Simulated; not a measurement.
# SrFe2As2: a trial structure relaxed

Where does SrFe2As2 go from the start given, structure reported for this formula (I4/mmm, No. 139)?

Method: DFT PBE, scalar-relativistic, plane waves, PAW.

**What is known from experiment.**

SrFe₂As₂ is tetragonal (I4/mmm, ThCr₂Si₂ type) at room temperature and becomes orthorhombic (Fmmm) on cooling [2]. Rietveld refinement of powder X-ray data gives a = 3.9259 ± 0.0002 Å and c = 12.375 ± 0.001 Å for the tetragonal cell [1]. Crushed Sn-flux crystals give a = 3.928 ± 0.003 Å and c = 12.392 ± 0.009 Å [3]. The a values agree within error, while the c values differ by 0.017 Å, about twice the larger uncertainty.

Neutron scattering on a single crystal places the magnetic and structural transitions together at 200.0 ± 0.5 K [5]. Resistivity and susceptibility of a Sn-flux crystal give 202 K [3], and self-flux crystals show a joint transition at 192 K [4]. Another self-flux crystal orders at 200 K [7], so the choice of flux alone does not account for the spread. Low-temperature data therefore call for a calculation on the antiferromagnetic orthorhombic cell, not on a nonmagnetic tetragonal one.

Polarized Raman scattering at room temperature, on microcrystals within a polycrystalline sample, finds E_g modes at 114 and 264 cm⁻¹, A₁g (As along z) at 182 cm⁻¹ and B₁g (Fe along z) at 204 cm⁻¹ [1]. Inelastic neutron scattering on powder shows peaks in the phonon density of states at 12 and 21 meV, positions given jointly for the Ba and Sr compounds, and at 25 and 32 meV, the latter two softening on heating [9]. These are maxima of a neutron-weighted spectrum, not zone-centre frequencies.

The ⁵⁷Fe isomer shift at 298 K is 0.31 ± 0.01 mm/s, measured with a ⁵⁷Co/Rh source and a velocity scale calibrated with α-Fe [2]. Related iron arsenides usually lie at roughly 0.4 mm/s relative to α-Fe, so the zero of this value may be that of the source and should be checked before comparison.

In the antiferromagnetic phase, quantum oscillations with the field along c have frequencies of 370 ± 20 T (α), 140 ± 20 T (β) and 70 ± 20 T (γ), with effective masses of 2.0 ± 0.1 mₑ for α and 1.5 ± 0.1 mₑ for β [8]. The masses include many-body renormalization. An electronic heat capacity coefficient of about 3.3 mJ/(mol K²) is quoted from earlier work [8].

Several values depend more heavily on a model. The temperature dependence of the transient reflectivity yields a spin-density-wave charge gap of 2Δ/(k_BT_SDW) = 7.2 ± 1 [7]. Relaxation times above about 230 K give λ⟨(ħω)²⟩ = 110 ± 10 meV², which becomes λ ≈ 0.25 if the Eliashberg function follows the phonon density of states [7]. A latent heat of about 200 J/mol, quoted from earlier work, presupposes a first-order transition, whereas another study inferred second-order behaviour [6]. A maximum superconducting transition temperature of 27 K, also quoted, was found under pressure [6]; it is an early value, and later pressure studies reported higher ones.

The absolute resistivities are doubtful. At room temperature a polycrystal gives 0.83 mΩ cm and a Bridgman crystal 1.09 mΩ cm in the ab plane [6]; grain boundaries and c-axis transport would favour the opposite order, so neither value should be taken as the intrinsic one. The ⁵⁷Fe quadrupole splitting at 298 K is fitted as −0.13 ± 0.01 mm/s [2], but a paramagnetic powder without texture does not fix its sign.

Sources

[1] "Raman scattering study of (K$_x$Sr$_{1-x}$)Fe$_2$As$_2$ ($x$ = 0.0, 0.4)" (2008, arXiv:0807.2284)
[2] "Structural and magnetic phase transitions in the ternary iron arsenides SrFe2As2 and EuFe2As2" (2008, arXiv:0806.4782)
[3] "Evidence for Coexistence of Superconductivity and Magnetism in Single Crystals of Co-doped SrFe$_2$As$_2$" (2008, arXiv:0812.2091)
[4] "Itinerant Spin Excitations in SrFe2As2 Measured by Inelastic Neutron Scattering" (2010, arXiv:1011.3831)
[5] "Close correlation between magnetic properties and the soft phonon mode of the structural transition in BaFe$_{2}$As$_{2}$ and SrFe$_{2}$As$_{2}$" (2014, arXiv:1410.7761)
[6] "Effect of pressure on the magnetostructural transition in SrFe2As2" (2008, arXiv:0807.4283)
[7] "Electron-phonon coupling and charge gap in spin-density-wave iron-pnictides from quasiparticle relaxation dynamics" (2010, arXiv:1002.2582)
[8] "Quantum oscillations in the parent magnetic phase of an iron arsenide high temperature superconductor" (2008, arXiv:0806.4726)
[9] "Magnetic Lattice Dynamics of the Oxygen-Free FeAs Pnictides: How Sensitive are Phonons to Magnetic Ordering?" (2010, arXiv:1007.1711)

The runs below aren't set against these values.

## Step 1: Starting point

It takes space group I4/mmm (No. 139, tetragonal). Conventional cell: a = 3.924 Å, b = 3.924 Å, c = 12.364 Å, α = 90.00°, β = 90.00°, γ = 90.00°. Sr (site symmetry 4/mmm) is surrounded by 8 As at 3.27 Å and 8 Fe at 3.66 Å. Fe (site symmetry -4m2) is surrounded by 4 As at 2.39 Å. As (site symmetry 4mm) is surrounded by 4 Fe at 2.39 Å and 4 Sr at 3.27 Å.

Coordinates:

```xyz
5
Lattice="-1.9622 1.9622 6.1822 1.9622 -1.9622 6.1822 1.9622 1.9622 -6.1822" Properties=species:S:1:pos:R:3 pbc="T T T"
Sr    0.0000    0.0000    0.0000
Fe    1.9622    0.0000    3.0911
Fe    0.0000    1.9621    3.0911
As    0.0000    0.0000    4.4512
As    0.0000    0.0000    7.9132
```

## Step 2: Probe: one point at the start

Input file input.yaml:

```yaml
crystal:
  lattice:
    - [-1.96215, 1.96215, 6.1822]
    - [1.96215, -1.96215, 6.1822]
    - [1.96215, 1.96215, -6.1822]
  atoms:
    - { symbol: Sr, position: [0.0, 0.0, 0.0] }
    - { symbol: Fe, position: [0.25, 0.75, 0.5], spin: 4.0 }
    - { symbol: Fe, position: [0.75, 0.25, 0.5], spin: 4.0 }
    - { symbol: As, position: [0.36, 0.36, 0.0] }
    - { symbol: As, position: [0.64, 0.64, 0.0] }
basis:
  ecutwfc: 420
kpoints:
  mp_grid: { grid: [6, 6, 6] }
hamiltonian:
  xc: pbe
scf:
  occupations: { method: gaussian, width: 0.1 }
  lower_state_search: "off"
output:
  forces: true
  stress: true
  eigenvalues: true
  populations: true
magnetization:
  spin_polarized: true
```

Launch:

```bash
dft run input.yaml --threads 1 --pin off --max-ram 2560MiB --backend cpu --events-out ev --progress --plain --runs-dir out
```

Log, shortened:

```text
[...]
SCF converged after 41 iterations
Magnetization: 1.3449 μB (36.6724 up, 35.3276 down)
Absolute magnetization: 1.6210 μB (∫|ρ↑−ρ↓|, with the PAW one-centre terms)
Spin contamination: 0.0388 ħ² per cell (⟨S²⟩ above its minimum at these occupations)
Per-site moments (μB) at R_I (Å): [(0.006313930182912186, 1.349100887105683), (0.6942813661773581, 0.9848182532441648), (0.6942813661773581, 0.9848182532441648), (-0.03653157863025467, 0.9848182532441648), (-0.036531578630254746, 0.9848182532441648)]
Free energy (F): -22219.962691 eV
[...]
E sigma→0 (E₀):  -22219.952298 eV
Entropy (-TS):   -0.020785 eV (-4.157 meV/atom)
Fermi energy:    12.440120 eV
[...]
  atom   2  Fe    -0.00000000     0.00000000     0.00000000
  atom   3  Fe    -0.00000000    -0.00000000     0.00000000
  atom   4  As     0.00000000     0.00000000    -0.93445126
  atom   5  As     0.00000000     0.00000000     0.93445126
[...]
--- Stress (GPa, compression-positive) ---
       -4.714924       0.000000       0.000000
        0.000000      -4.714924      -0.000000
       -0.000000      -0.000000      -4.645374
  P = ⅓ Tr σ = -4.6917 GPa (-46.917 kbar)
--- Band table (eV; the first three rows and the last of 60) ---
[...]
--- Löwdin populations: 5 sites ---
  site symbol       q [e]    m [muB]
     0     Sr      8.4115     0.0046
     1     Fe     15.6761     0.7273
     2     Fe     15.6761     0.7273
     3     As     15.7073    -0.0531
     4     As     15.7073    -0.0531
  spilling = 0.011414 (of n_electrons = 72.000000)
```

Run time: 4.2 min. Hardware: 1 thread of Arm Neoverse V1, shared host; peak memory 0.87 GiB.

Site by site:

```tsv
atom	moment in the atom's sphere (μB)	Löwdin electrons
Sr1	0.01	8.41
Fe2	0.69	15.68
Fe3	0.69	15.68
As4	-0.04	15.71
As5	-0.04	15.71
```

The Löwdin counts miss 0.82 of the 72 electrons, which the atomic orbitals do not span, so they are no charges.

From the probe: pressure -4.7 GPa, largest force 0.93 eV/Å, gap on this mesh none (metal). With stress or forces this large, a rough relaxation on a coarse mesh goes ahead of the careful one.

(Continued in part 2 of 3.)
